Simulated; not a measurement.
# SnPt3 (Pm-3m): energies of magnetic orders

Aim: at the geometry relaxed with parallel moments, start SnPt3 (Pm-3m) in several magnetic orders and compare their energies.

Computed with an electronic-structure code (DFT PBE, scalar-relativistic, plane waves, PAW, unless a step's input says otherwise).

### Step 1. The structure to begin with

It takes space group Pm-3m (No. 221, cubic). The conventional cell has a = 4.061 Å, b = 4.061 Å, c = 4.061 Å, α = 90.00°, β = 90.00°, γ = 90.00°. Sn (site symmetry m-3m) has 12 Pt at 2.87 Å as nearest neighbours. Around Pt (site symmetry 4/mmm) lie 4 Sn at 2.87 Å and 8 Pt at 2.87 Å.

Coordinates:

```
Sn Pt
1.0
     4.06107    0.00000    0.00000
     0.00000    4.06107    0.00000
     0.00000    0.00000    4.06107
Sn Pt
1 3
Direct
  0.00000 0.00000 0.00000
  0.00000 0.50000 0.50000
  0.50000 0.00000 0.50000
  0.50000 0.50000 0.00000
```

An earlier run at PBE left this cell at 16.744 Å³/atom and -0.08 GPa (10×10×10 mesh).

### Step 2. Ferrimagnetic, in the cell as typed

Input file input.yaml:

```yaml
crystal:
  lattice:
    - [4.0610739648, 0.0, 0.0]
    - [0.0, 4.0610739648, 0.0]
    - [0.0, 0.0, 4.0610739648]
  atoms:
    - { symbol: Sn, position: [0.0, 0.0, 0.0] }
    - { symbol: Pt, position: [0.0, 0.5, 0.5], spin: 1.0 }
    - { symbol: Pt, position: [0.5, 0.0, 0.5], spin: 1.0 }
    - { symbol: Pt, position: [0.5, 0.5, 0.0], spin: -1.0 }
basis:
  ecutwfc: 420
  ecutrho_ratio: 4
kpoints:
  mp_grid: { grid: [10, 10, 10] }
hamiltonian:
  xc: pbe
scf:
  occupations: { method: gaussian, width: 0.05 }
  lower_state_search: "off"
output:
  forces: true
  stress: true
  eigenvalues: true
  populations: true
magnetization:
  spin_polarized: true
```

Command:

```bash
> dft run input.yaml --threads 2 --pin off --max-ram 5120MiB --backend cpu --events-out ev --progress --plain --runs-dir out
```

The log of the run, shortened:

```text
Warning: RAYON_NUM_THREADS=2 ignored (pool sized by the plan → 2); use --threads N
[...]
Pseudopotentials: kind: paw
Pseudopotential: Sn, paw, valence charge 14, recommended cutoff 420 eV (normal), Sn.paw
Pseudopotential: Pt, paw, valence charge 18, recommended cutoff 420 eV (normal), Pt.paw
Functional definition: PBE
[...]
Crystal: 4 atoms, lattice volume = 66.977 Å³
Basis set: ecut = 420 eV, 1357 PW (Γ), exchange–correlation on 60×60×60 points (8 copies of the dense FFT grid, shifted against one another)
Bands: 43, of which v1, the nominal top of the filled ones, is band 34 counted from 1 (33 counted from 0)
Symmetry: 16 space group operations
Space group: P4/mmm (ITA 123), of the structure as read, at distance tolerance 4.1e-5 Å
Magnetic group: BNS 123.339 (UNI 999), of the structure as read, at distance tolerance 4.1e-5 Å
k-points: 126 of 1000
[...]
Starting moments: Σ|m| = 3 μB on 3 of 4 sites
[...]
SCF iter   1: F=—  HF=-43595.216635 eV  |F-HF|=—  |Δ(HF+E_count)|=         —  Δρ=6.03e-2 (↑6.03e-2 ↓4.84e-2)  dr2=2.96e0  dr2_m=1.13e0  M=0.120 μB ∫|m|=0.580 μB  β_m=0.30  ethr=3.10e-3  ⟨swp⟩=6.2  Hψ=40590  notcnv=0  defer=4
[...]
spin=Collinear: Kerker preconditioning applied to the charge; magnetization (m = ρ↑ − ρ↓) channel mixes plain (no charge-response kernel on spin).
[...]
spin-set hold released at iteration 7 (site moments contracting): the magnetisation degrees of freedom join the quasi-Newton model from the next iteration; the mixer history was flushed
[...]
SCF iter  14: F=-43594.733997 eV  HF=-43594.733997 eV  |F-HF|=1.31e-10  |Δ(HF+E_count)|=   1.35e-9  Δρ=3.32e-7 (↑2.74e-7 ↓3.32e-7)  dr2=2.63e-10  dr2_m=2.42e-11  M=0.000 μB ∫|m|=0.000 μB  ethr=6.04e-12  ⟨swp⟩=1.1  Hψ=27631  notcnv=0
WARN: the starting moments were not kept: the SCF closed with an absolute magnetisation of 6.7e-6 μB, where they sum to 3 μB in size (3 sites). That is at most 0.1 of that sum. Measured as dr2_m measures the in/out step, that magnetisation stands 7.6e-12 eV from none, at or under the [...]
SCF converged after 14 iterations
Magnetization: 0.0000 μB (34.0000 up, 34.0000 down)
Absolute magnetization: 0.0000 μB (∫|ρ↑−ρ↓|, with the PAW one-centre terms)
Spin contamination: 0.0000 ħ² per cell (⟨S²⟩ above its minimum at these occupations)
Per-site moments (μB) at R_I (Å): [(-2.672934228044672e-7, 1.1845403375067152), (1.07960359072866e-6, 1.1845403375067152), (1.0796035908334428e-6, 1.1845403375067152), (2.2598821439780824e-6, 1.1845403375067152)]
Free energy (F): -43594.733997 eV
[...]
E sigma→0 (E₀):  -43594.733036 eV
Entropy (-TS):   -0.001921 eV (-0.480 meV/atom)
Fermi energy:    20.436505 eV
[...]
--- Forces (eV/Å), atoms counted from 1 ---
  atom   1  Sn    -0.00000000    -0.00000000     0.00000000
  atom   2  Pt     0.00000000    -0.00000000     0.00000000
  atom   3  Pt     0.00000000     0.00000000     0.00000000
  atom   4  Pt    -0.00000000    -0.00000000     0.00000000
[...]
--- Stress (GPa, compression-positive) ---
       -0.081532       0.000000       0.000000
        0.000000      -0.081532       0.000000
        0.000000       0.000000      -0.081522
  P = ⅓ Tr σ = -0.0815 GPa (-0.815 kbar)
--- Band table (eV; the first three rows and the last of 252) ---
[...]
--- Löwdin populations: 4 sites ---
  site symbol       q [e]    m [muB]
     0     Sn     13.9784    -0.0000
     1     Pt     17.8496     0.0000
     2     Pt     17.8496     0.0000
     3     Pt     17.8496     0.0000
  spilling = 0.006954 (of n_electrons = 68.000000)
```

It took 64 s on 2 threads of Arm Neoverse N1, shared host; peak memory 0.75 GiB.

Read off: volume 16.744 Å³/atom, pressure -0.08 GPa, metallic, no moment left.

In this order, neighbours among magnetic atoms: 2.66667 of 8 parallel, 6 of 6 parallel (shell by shell, nearest first).

### Step 3. Ferromagnetic, larger cell

Input file input.yaml:

```yaml
crystal:
  lattice:
    - [0.0, 4.0610739648, 4.0610739648]
    - [4.0610739648, 0.0, 4.0610739648]
    - [4.0610739648, 4.0610739648, 0.0]
  atoms:
    - { symbol: Sn, position: [0.0, 0.0, 0.0] }
    - { symbol: Pt, position: [0.5, 0.0, 0.0], spin: 1.0 }
    - { symbol: Pt, position: [0.0, 0.5, 0.0], spin: 1.0 }
    - { symbol: Pt, position: [0.0, 0.0, 0.5], spin: 1.0 }
    - { symbol: Sn, position: [0.5, 0.5, 0.5] }
    - { symbol: Pt, position: [1.0, 0.5, 0.5], spin: 1.0 }
    - { symbol: Pt, position: [0.5, 1.0, 0.5], spin: 1.0 }
    - { symbol: Pt, position: [0.5, 0.5, 1.0], spin: 1.0 }
basis:
  ecutwfc: 420
  ecutrho_ratio: 4
kpoints:
  mp_grid: { grid: [8, 8, 8] }
hamiltonian:
  xc: pbe
scf:
  occupations: { method: gaussian, width: 0.05 }
  lower_state_search: "off"
output:
  forces: true
  stress: true
  eigenvalues: true
  populations: true
magnetization:
  spin_polarized: true
```

Command:

```bash
> dft run input.yaml --threads 2 --pin off --max-ram 5120MiB --backend cpu --events-out ev --progress --plain --runs-dir out
```

The log of the run, shortened:

```text
Warning: RAYON_NUM_THREADS=2 ignored (pool sized by the plan → 2); use --threads N
[...]
Pseudopotentials: kind: paw
Pseudopotential: Sn, paw, valence charge 14, recommended cutoff 420 eV (normal), Sn.paw
Pseudopotential: Pt, paw, valence charge 18, recommended cutoff 420 eV (normal), Pt.paw
Functional definition: PBE
[...]
Crystal: 8 atoms, lattice volume = 133.953 Å³
Basis set: ecut = 420 eV, 2685 PW (Γ), exchange–correlation on 80×80×80 points (8 copies of the dense FFT grid, shifted against one another)
Bands: 86, of which v1, the nominal top of the filled ones, is band 68 counted from 1 (67 counted from 0)
Symmetry: 96 space group operations
Space group: Pm-3m (ITA 221), of the structure as read, at distance tolerance 5.1e-5 Å
Magnetic group: BNS 221.92 (UNI 1594), of the structure as read, at distance tolerance 5.1e-5 Å
k-points: 29 of 512
[...]
Starting moments: Σ|m| = 6 μB on 6 of 8 sites
[...]
WARN: the starting moments were not kept: the SCF closed with an absolute magnetisation of 7.0e-6 μB, where they sum to 6 μB in size (6 sites). That is at most 0.1 of that sum. Measured as dr2_m measures the in/out step, that magnetisation stands 2.6e-12 eV from none, at or under the [...]
Fermi energy:    20.488779 eV
[...]
--- Forces (eV/Å), atoms counted from 1 ---
  atom   1  Sn     0.00000000    -0.00000000     0.00000000
  atom   2  Pt     0.00000000     0.00000000     0.00000000
  atom   3  Pt     0.00000000    -0.00000000     0.00000000
  atom   4  Pt     0.00000000    -0.00000000     0.00000000
  atom   5  Sn     0.00000000    -0.00000000     0.00000000
  atom   6  Pt     0.00000000    -0.00000000    -0.00000000
  atom   7  Pt     0.00000000    -0.00000000     0.00000000
  atom   8  Pt     0.00000000    -0.00000000     0.00000000
[...]
--- Stress (GPa, compression-positive) ---
       -0.033957       0.000000      -0.000000
        0.000000      -0.033957      -0.000000
       -0.000000       0.000000      -0.033957
  P = ⅓ Tr σ = -0.0340 GPa (-0.340 kbar)
--- Band table (eV; the first three rows and the last of 58) ---
[...]
--- Löwdin populations: 8 sites ---
  site symbol       q [e]    m [muB]
     0     Sn     13.9748    -0.0000
     1     Pt     17.8508    -0.0000
     2     Pt     17.8508    -0.0000
     3     Pt     17.8508    -0.0000
     4     Sn     13.9748    -0.0000
     5     Pt     17.8508    -0.0000
     6     Pt     17.8508    -0.0000
     7     Pt     17.8508    -0.0000
  spilling = 0.006951 (of n_electrons = 136.000000)
```

Run time: 69 s. Hardware: 2 threads of Arm Neoverse N1, shared host; peak memory 0.79 GiB.

In short: volume 16.744 Å³/atom, pressure -0.03 GPa, no gap, no moment left.

### Step 4. Antiferromagnetic, propagation vector (1/2, 1/2, 1/2)

Changes to input.yaml since step 3:

```diff
@@ -11,5 +11,5 @@
     - { symbol: Sn, position: [0.5, 0.5, 0.5] }
-    - { symbol: Pt, position: [1.0, 0.5, 0.5], spin: 1.0 }
-    - { symbol: Pt, position: [0.5, 1.0, 0.5], spin: 1.0 }
-    - { symbol: Pt, position: [0.5, 0.5, 1.0], spin: 1.0 }
+    - { symbol: Pt, position: [1.0, 0.5, 0.5], spin: -1.0 }
+    - { symbol: Pt, position: [0.5, 1.0, 0.5], spin: -1.0 }
+    - { symbol: Pt, position: [0.5, 0.5, 1.0], spin: -1.0 }
 basis:
```

Command:

```bash
> dft run input.yaml --threads 2 --pin off --max-ram 5120MiB --backend cpu --events-out ev --progress --plain --runs-dir out
```

The log of the run, shortened:

```text
Warning: RAYON_NUM_THREADS=2 ignored (pool sized by the plan → 2); use --threads N
[...]
Pseudopotentials: kind: paw
Pseudopotential: Sn, paw, valence charge 14, recommended cutoff 420 eV (normal), Sn.paw
Pseudopotential: Pt, paw, valence charge 18, recommended cutoff 420 eV (normal), Pt.paw
Functional definition: PBE
[...]
Crystal: 8 atoms, lattice volume = 133.953 Å³
Basis set: ecut = 420 eV, 2685 PW (Γ), exchange–correlation on 80×80×80 points (8 copies of the dense FFT grid, shifted against one another)
Bands: 86, of which v1, the nominal top of the filled ones, is band 68 counted from 1 (67 counted from 0)
Symmetry: 12 space group operations
Space group: R-3m (ITA 166), of the structure as read, at distance tolerance 5.1e-5 Å
Magnetic group: BNS 166.102 (UNI 1332), of the structure as read, at distance tolerance 5.1e-5 Å
k-points: 65 of 512
[...]
Starting moments: Σ|m| = 6 μB on 6 of 8 sites
Starting magnetic order: antiferromagnet; a translation exchanges its spin sublattices: spin-degenerate at every k-point
[...]
WARN: the starting moments were not kept: the SCF closed with an absolute magnetisation of 7.6e-6 μB, where they sum to 6 μB in size (6 sites). That is at most 0.1 of that sum. Measured as dr2_m measures the in/out step, that magnetisation stands 2.2e-12 eV from none, at or under the [...]
Fermi energy:    20.488777 eV
[...]
--- Forces (eV/Å), atoms counted from 1 ---
  atom   1  Sn    -0.00000000    -0.00000000    -0.00000000
  atom   2  Pt     0.00000000     0.00000000    -0.00000000
  atom   3  Pt     0.00000000    -0.00000000     0.00000000
  atom   4  Pt    -0.00000000     0.00000000     0.00000000
  atom   5  Sn     0.00000000    -0.00000000    -0.00000000
  atom   6  Pt     0.00000000     0.00000000     0.00000000
  atom   7  Pt     0.00000000     0.00000000     0.00000000
  atom   8  Pt     0.00000000    -0.00000000     0.00000000
[...]
--- Stress (GPa, compression-positive) ---
       -0.033940      -0.000000      -0.000000
       -0.000000      -0.033940      -0.000000
       -0.000000      -0.000000      -0.033940
  P = ⅓ Tr σ = -0.0339 GPa (-0.339 kbar)
--- Band table (eV; the first three rows and the last of 130) ---
[...]
--- Löwdin populations: 8 sites ---
  site symbol       q [e]    m [muB]
     0     Sn     13.9748     0.0000
     1     Pt     17.8508    -0.0000
     2     Pt     17.8508    -0.0000
     3     Pt     17.8508    -0.0000
     4     Sn     13.9748    -0.0000
     5     Pt     17.8508     0.0000
     6     Pt     17.8508     0.0000
     7     Pt     17.8508     0.0000
  spilling = 0.006951 (of n_electrons = 136.000000)
```

Run time: 84 s. Hardware: 2 threads of Arm Neoverse N1, shared host; peak memory 1.1 GiB.

In short: volume 16.744 Å³/atom, pressure -0.03 GPa, a metal on this mesh, no moment left.

In this order, neighbours among magnetic atoms: 4 of 8 parallel, 0 of 6 parallel (shell by shell, nearest first).

### Step 5. Ferromagnetic, larger cell

Input file input.yaml:

```yaml
crystal:
  lattice:
    - [4.0610739648, 0.0, 0.0]
    - [0.0, 4.0610739648, 0.0]
    - [0.0, 0.0, 8.1221479296]
  atoms:
    - { symbol: Sn, position: [0.0, 0.0, 0.0] }
    - { symbol: Pt, position: [0.0, 0.5, 0.25], spin: 1.0 }
    - { symbol: Pt, position: [0.5, 0.0, 0.25], spin: 1.0 }
    - { symbol: Pt, position: [0.5, 0.5, 0.0], spin: 1.0 }
    - { symbol: Sn, position: [0.0, 0.0, 0.5] }
    - { symbol: Pt, position: [0.0, 0.5, 0.75], spin: 1.0 }
    - { symbol: Pt, position: [0.5, 0.0, 0.75], spin: 1.0 }
    - { symbol: Pt, position: [0.5, 0.5, 0.5], spin: 1.0 }
basis:
  ecutwfc: 420
  ecutrho_ratio: 4
kpoints:
  mp_grid: { grid: [10, 10, 6] }
hamiltonian:
  xc: pbe
scf:
  occupations: { method: gaussian, width: 0.05 }
  lower_state_search: "off"
output:
  forces: true
  stress: true
  eigenvalues: true
  populations: true
magnetization:
  spin_polarized: true
```

Command:

```bash
> dft run input.yaml --threads 2 --pin off --max-ram 5120MiB --backend cpu --events-out ev --progress --plain --runs-dir out
```

The log of the run, shortened:

```text
Warning: RAYON_NUM_THREADS=2 ignored (pool sized by the plan → 2); use --threads N
[...]
Pseudopotentials: kind: paw
Pseudopotential: Sn, paw, valence charge 14, recommended cutoff 420 eV (normal), Sn.paw
Pseudopotential: Pt, paw, valence charge 18, recommended cutoff 420 eV (normal), Pt.paw
Functional definition: PBE
[...]
Crystal: 8 atoms, lattice volume = 133.953 Å³
Basis set: ecut = 420 eV, 2635 PW (Γ), exchange–correlation on 60×60×120 points (8 copies of the dense FFT grid, shifted against one another)
Bands: 86, of which v1, the nominal top of the filled ones, is band 68 counted from 1 (67 counted from 0)
Symmetry: 32 space group operations
Space group: Pm-3m (ITA 221), of the structure as read, at distance tolerance 5.1e-5 Å
Magnetic group: BNS 221.92 (UNI 1594), of the structure as read, at distance tolerance 5.1e-5 Å
k-points: 84 of 600
[...]
Starting moments: Σ|m| = 6 μB on 6 of 8 sites
[...]
WARN: the starting moments were not kept: the SCF closed with an absolute magnetisation of 1.3e-5 μB, where they sum to 6 μB in size (6 sites). That is at most 0.1 of that sum. Measured as dr2_m measures the in/out step, that magnetisation stands 1.2e-11 eV from none, at or under the [...]
Fermi energy:    20.461071 eV
[...]
--- Forces (eV/Å), atoms counted from 1 ---
  atom   1  Sn     0.00000000     0.00000000     0.00000000
  atom   2  Pt     0.00000000     0.00000000     0.00000000
  atom   3  Pt     0.00000000     0.00000000     0.00000000
  atom   4  Pt    -0.00000000     0.00000000     0.00000000
  atom   5  Sn     0.00000000     0.00000000    -0.00000000
  atom   6  Pt     0.00000000     0.00000000     0.00000000
  atom   7  Pt     0.00000000     0.00000000     0.00000000
  atom   8  Pt     0.00000000     0.00000000     0.00000000
[...]
--- Stress (GPa, compression-positive) ---
       -0.052902       0.000000       0.000000
        0.000000      -0.052902       0.000000
        0.000000       0.000000      -0.083639
  P = ⅓ Tr σ = -0.0631 GPa (-0.631 kbar)
--- Band table (eV; the first three rows and the last of 168) ---
[...]
--- Löwdin populations: 8 sites ---
  site symbol       q [e]    m [muB]
     0     Sn     13.9768     0.0000
     1     Pt     17.8503    -0.0000
     2     Pt     17.8503    -0.0000
     3     Pt     17.8499    -0.0000
     4     Sn     13.9768     0.0000
     5     Pt     17.8503    -0.0000
     6     Pt     17.8503    -0.0000
     7     Pt     17.8499    -0.0000
  spilling = 0.006950 (of n_electrons = 136.000000)
```

It took 3.2 min on 2 threads of Arm Neoverse N1, shared host; peak memory 1.4 GiB.

In short: volume 16.744 Å³/atom, pressure -0.06 GPa, no gap, no moment left.

### Step 6. Antiferromagnetic, propagation vector (0, 0, 1/2)

Changes to input.yaml since step 5:

```diff
@@ -8,8 +8,8 @@
     - { symbol: Pt, position: [0.0, 0.5, 0.25], spin: 1.0 }
-    - { symbol: Pt, position: [0.5, 0.0, 0.25], spin: 1.0 }
+    - { symbol: Pt, position: [0.5, 0.0, 0.25], spin: -1.0 }
     - { symbol: Pt, position: [0.5, 0.5, 0.0], spin: 1.0 }
     - { symbol: Sn, position: [0.0, 0.0, 0.5] }
-    - { symbol: Pt, position: [0.0, 0.5, 0.75], spin: 1.0 }
+    - { symbol: Pt, position: [0.0, 0.5, 0.75], spin: -1.0 }
     - { symbol: Pt, position: [0.5, 0.0, 0.75], spin: 1.0 }
-    - { symbol: Pt, position: [0.5, 0.5, 0.5], spin: 1.0 }
+    - { symbol: Pt, position: [0.5, 0.5, 0.5], spin: -1.0 }
 basis:
```

Command:

```bash
> dft run input.yaml --threads 2 --pin off --max-ram 5120MiB --backend cpu --events-out ev --progress --plain --runs-dir out
```

The log of the run, shortened:

```text
Warning: RAYON_NUM_THREADS=2 ignored (pool sized by the plan → 2); use --threads N
[...]
Pseudopotentials: kind: paw
Pseudopotential: Sn, paw, valence charge 14, recommended cutoff 420 eV (normal), Sn.paw
Pseudopotential: Pt, paw, valence charge 18, recommended cutoff 420 eV (normal), Pt.paw
Functional definition: PBE
[...]
Crystal: 8 atoms, lattice volume = 133.953 Å³
Basis set: ecut = 420 eV, 2635 PW (Γ), exchange–correlation on 60×60×120 points (8 copies of the dense FFT grid, shifted against one another)
Bands: 86, of which v1, the nominal top of the filled ones, is band 68 counted from 1 (67 counted from 0)
Symmetry: 8 space group operations
Space group: P-4m2 (ITA 115), of the structure as read, at distance tolerance 5.1e-5 Å
Magnetic group: BNS 115.288 (UNI 948), of the structure as read, at distance tolerance 5.1e-5 Å
k-points: 84 of 600 (time reversal used)
[...]
Starting moments: Σ|m| = 6 μB on 6 of 8 sites
Starting magnetic order: antiferromagnet; a translation exchanges its spin sublattices: spin-degenerate at every k-point
[...]
WARN: the starting moments were not kept: the SCF closed with an absolute magnetisation of 8.5e-6 μB, where they sum to 6 μB in size (6 sites). That is at most 0.1 of that sum. Measured as dr2_m measures the in/out step, that magnetisation stands 3.9e-12 eV from none, at or under the [...]
Fermi energy:    20.461064 eV
[...]
--- Forces (eV/Å), atoms counted from 1 ---
  atom   1  Sn     0.00000000     0.00000000     0.00000000
  atom   2  Pt     0.00000000     0.00000000    -0.00000001
  atom   3  Pt    -0.00000000     0.00000000     0.00000001
  atom   4  Pt    -0.00000000     0.00000000     0.00000000
  atom   5  Sn    -0.00000000     0.00000000     0.00000000
  atom   6  Pt     0.00000000     0.00000000    -0.00000001
  atom   7  Pt    -0.00000000     0.00000000     0.00000001
  atom   8  Pt    -0.00000000     0.00000000     0.00000000
[...]
--- Stress (GPa, compression-positive) ---
       -0.052886       0.000000      -0.000000
        0.000000      -0.052886       0.000000
       -0.000000       0.000000      -0.083630
  P = ⅓ Tr σ = -0.0631 GPa (-0.631 kbar)
--- Band table (eV; the first three rows and the last of 168) ---
[...]
--- Löwdin populations: 8 sites ---
  site symbol       q [e]    m [muB]
     0     Sn     13.9768     0.0000
     1     Pt     17.8503    -0.0000
     2     Pt     17.8503     0.0000
     3     Pt     17.8499    -0.0000
     4     Sn     13.9768    -0.0000
     5     Pt     17.8503     0.0000
     6     Pt     17.8503    -0.0000
     7     Pt     17.8499     0.0000
  spilling = 0.006950 (of n_electrons = 136.000000)
```

It took 2.9 min on 2 threads of Arm Neoverse N1, shared host; peak memory 1.2 GiB.

In short: volume 16.744 Å³/atom, pressure -0.06 GPa, no gap, no moment left.

In this order, neighbours among magnetic atoms: 2.66667 of 8 parallel, 4 of 6 parallel (shell by shell, nearest first).

(Part 1 of 2 ends here.)
